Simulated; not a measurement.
**Pb (Im-3m): relaxations under a series of pressures from a Python script**

How does Pb (Im-3m) give way under pressure? Wanted for Pb (Im-3m): relaxations under a series of pressures.

This is Pb in the bcc structure; at room conditions it is fcc.

Program: an electronic-structure code, driven from Python. Level of theory: DFT PBEsol, plane waves, PAW. These are calculated values, not measurements.

### Step 1. Starting point

It takes space group Im-3m (No. 229, cubic). The conventional cell has a = 3.959 Å, b = 3.959 Å, c = 3.959 Å, α = 90.00°, β = 90.00°, γ = 90.00°. Pb (site symmetry m-3m) is surrounded by 8 Pb at 3.43 Å.

No structure file is read: the coordinates are typed or built in the script.

### Step 2. The script

File compress_pb.py:

```python
import dft as az
import numpy as np

KGRID = (12, 12, 12)
XC = 'PBEsol'
FILLING = 'cold'
SMEARING_WIDTH = 0.15

def edges_and_angles(cell):
    cell = np.asarray(cell)
    a, b, c = np.linalg.norm(cell, axis=1)
    cosines = cell[1] @ cell[2] / (b * c), cell[0] @ cell[2] / (a * c), cell[0] @ cell[1] / (a * b)
    return (a, b, c, *np.degrees(np.arccos(cosines)))

lattice = az.Lattice.of(
    (-1.97966, 1.97966, 1.97966),
    (1.97966, -1.97966, 1.97966),
    (1.97966, 1.97966, -1.97966),
)
sites = [
    ('Pb', (0.0, 0.0, 0.0)),
]
crystal = az.Crystal(lattice=lattice)
for symbol, position in sites:
    crystal = crystal.atom(symbol, position)

base = (
    crystal.calculation()
    .basis(34 * az.Ry)
    .kpoints(*KGRID)
    .functional(XC)
    .pseudopotentials('paw')
    .occupations(FILLING, width=SMEARING_WIDTH)
)

rows = []
for pressure in [0, 2, 4, 6, 8]:
    result = base.relax(cell=True, pressure=pressure, force_tolerance=0.03, max_steps=100).run()
    cell = result.lattice.cell_ang
    n_atoms = len(result.lattice.sites)
    volume = abs(np.linalg.det(cell)) / n_atoms
    enthalpy = result.report['free_energy_ev'] / n_atoms + pressure * volume / 160.21766
    rows.append((pressure, volume, enthalpy, *edges_and_angles(cell)))
    print(f'{pressure} GPa done: {volume:.4f} A^3/atom')

print(' P (GPa)  V (A^3/atom)  H (eV/atom)     a       b       c')
for row in rows:
    print('{:8.1f} {:12.4f} {:14.5f} {:7.4f} {:7.4f} {:7.4f}'.format(*row[:6]))
p, v = np.array([row[0] for row in rows], float), np.array([row[1] for row in rows])
print('mean bulk modulus between rows (GPa):', np.round(-np.diff(p) / np.diff(np.log(v)), 1))
```

### Step 3. The input behind the calls

The engine receives this input (first run):

```yaml
crystal:
  lattice:
    - [-1.97966, 1.97966, 1.97966]
    - [1.97966, -1.97966, 1.97966]
    - [1.97966, 1.97966, -1.97966]
  atoms:
    - { symbol: Pb, position: [0.0, 0.0, 0.0] }
basis:
  ecutwfc: 462.593566181796
kpoints:
  mp_grid:
    grid: [12, 12, 12]
hamiltonian:
  xc: pbesol
  pseudopotentials:
    kind: paw
scf:
  occupations:
    method: cold
    width: 0.15
relax:
  f_tol: 0.03
  max_steps: 100
  cell:
    p_target: 0.0
```

### Step 4. Launch

Launch:

```
$ python compress_pb.py
```

Output:

```text
0 GPa done: 29.9092 A^3/atom
2 GPa done: 28.7709 A^3/atom
4 GPa done: 27.8174 A^3/atom
6 GPa done: 27.0238 A^3/atom
8 GPa done: 26.3409 A^3/atom
 P (GPa)  V (A^3/atom)  H (eV/atom)     a       b       c
     0.0      29.9092   -11754.89909  3.3870  3.3870  3.3870
     2.0      28.7709   -11754.53324  3.3434  3.3434  3.3434
     4.0      27.8174   -11754.18040  3.3061  3.3061  3.3061
     6.0      27.0238   -11753.83829  3.2743  3.2743  3.2743
     8.0      26.3409   -11753.50537  3.2465  3.2465  3.2465
mean bulk modulus between rows (GPa): [51.5 59.3 69.1 78.1]
```

It took 23 s on 1 thread of Arm Neoverse V2, shared host; peak memory 0.4 GiB.

### Step 5. The engine's runs

The 5 runs, in the order started:

| run | pressure asked (GPa) | energy from run 1 (meV/atom) | final volume (Å³/atom) | pressure (GPa) | SCF cycles in all | CPU time (s) |
| --- | --- | --- | --- | --- | --- | --- |
| 1 | 0 | 0.00 | 29.91 | 0.01 | 17 | 3.9 |
| 2 | 2 | 6.70 | 28.77 | 1.96 | 18 | 3.9 |
| 3 | 4 | 24.20 | 27.82 | 3.99 | 22 | 4.8 |
| 4 | 6 | 48.78 | 27.02 | 5.99 | 22 | 4.8 |
| 5 | 8 | 78.46 | 26.34 | 7.98 | 22 | 4.8 |

Energies are free energies F = E - TS of the smeared occupations. 

### Step 6. Path of the relaxation of run 1

Relaxation path:

```
step  energy from step 1 (eV/cell)  largest force component (eV/Å)  pressure (GPa)  volume (Å³)
   1                        0.0000                          0.0000           -1.51        31.03
   2                       -0.0055                          0.0000           -0.11        29.99
   3                       -0.0055                          0.0000            0.01        29.91
   4                       -0.0055                          0.0000            0.01        29.91
```

Step 1 is the start. Step 4 repeats the geometry before it on a plane-wave basis chosen anew for that cell, so its energy need not be comparable with the rows above.

Lengths and angles in the start's conventional setting:

«Before» is this run's own start.

|  | before | after | change |
| --- | --- | --- | --- |
| a (Å) | 3.959 | 3.911 | -1.2 % |
| b (Å) | 3.959 | 3.911 | -1.2 % |
| c (Å) | 3.959 | 3.911 | -1.2 % |
| volume (Å³/atom) | 31.03 | 29.91 | -3.6 % |
| shortest distance (Å) | 3.429 | 3.387 | -1.2 % |
| space group (0.01 Å) | Im-3m | Im-3m | same |

The run keeps the 48 symmetry operations of the start, so it could not have lowered the symmetry.

### Step 7. How the relaxation of run 5 went

Relaxation path:

| step | E - E(step 1) (eV/cell) | largest force component (eV/Å) | pressure (GPa) | volume (Å³) |
| --- | --- | --- | --- | --- |
| 1 | 0.0000 | 0.0000 | -1.51 | 31.03 |
| 2 | 0.0557 | 0.0000 | 6.87 | 26.71 |
| 3 | 0.0790 | 0.0000 | 8.37 | 26.22 |
| 4 | 0.0729 | 0.0000 | 7.99 | 26.34 |
| 5 | 0.0730 | 0.0000 | 7.98 | 26.34 |

Step 1 is the start. Step 5 repeats the geometry before it on a plane-wave basis chosen anew for that cell, so its energy need not be comparable with the rows above.

Lengths and angles in the start's conventional setting:

«Before» is this run's own start.

|  | before | after | change |
| --- | --- | --- | --- |
| a (Å) | 3.959 | 3.749 | -5.3 % |
| b (Å) | 3.959 | 3.749 | -5.3 % |
| c (Å) | 3.959 | 3.749 | -5.3 % |
| volume (Å³/atom) | 31.03 | 26.34 | -15.1 % |
| shortest distance (Å) | 3.429 | 3.247 | -5.3 % |
| space group (0.01 Å) | Im-3m | Im-3m | same |

The run keeps the 48 symmetry operations of the start, so it could not have lowered the symmetry.

Under a set pressure the enthalpy E + pV is minimised, so E itself may rise.

### Step 8. What came out

| quantity | value |
| --- | --- |
| bulk modulus between neighbouring pressures | 51.5 to 78.1 GPa |
| runs compared | 5 |
| range of energy | 78.46 meV/atom |

In words: The crystal stiffens as it is compressed. The volume falls from 29.91 Å³ an atom at 0 GPa to 26.34 at 8 GPa, by 11.9 %. Between 0 and 2 GPa, -V dP/dV is about 52 GPa, a mean over that step. In run 1, the volume shrank by 3.6 % over 2 moves, and the space group stayed Im-3m. In run 5, over 3 moves the cell shrank by 15.1 % in volume under the 8 GPa asked, and the space group stayed Im-3m. At a fixed pressure a relaxation lowers the enthalpy F + PV, while F alone can rise. Spin-orbit coupling, which matters for elements this heavy, is left out. This isn't the structure that Pb takes at ambient conditions. Symmetry holds the cell in this phase, so another phase that may be stable under pressure is not reached. 
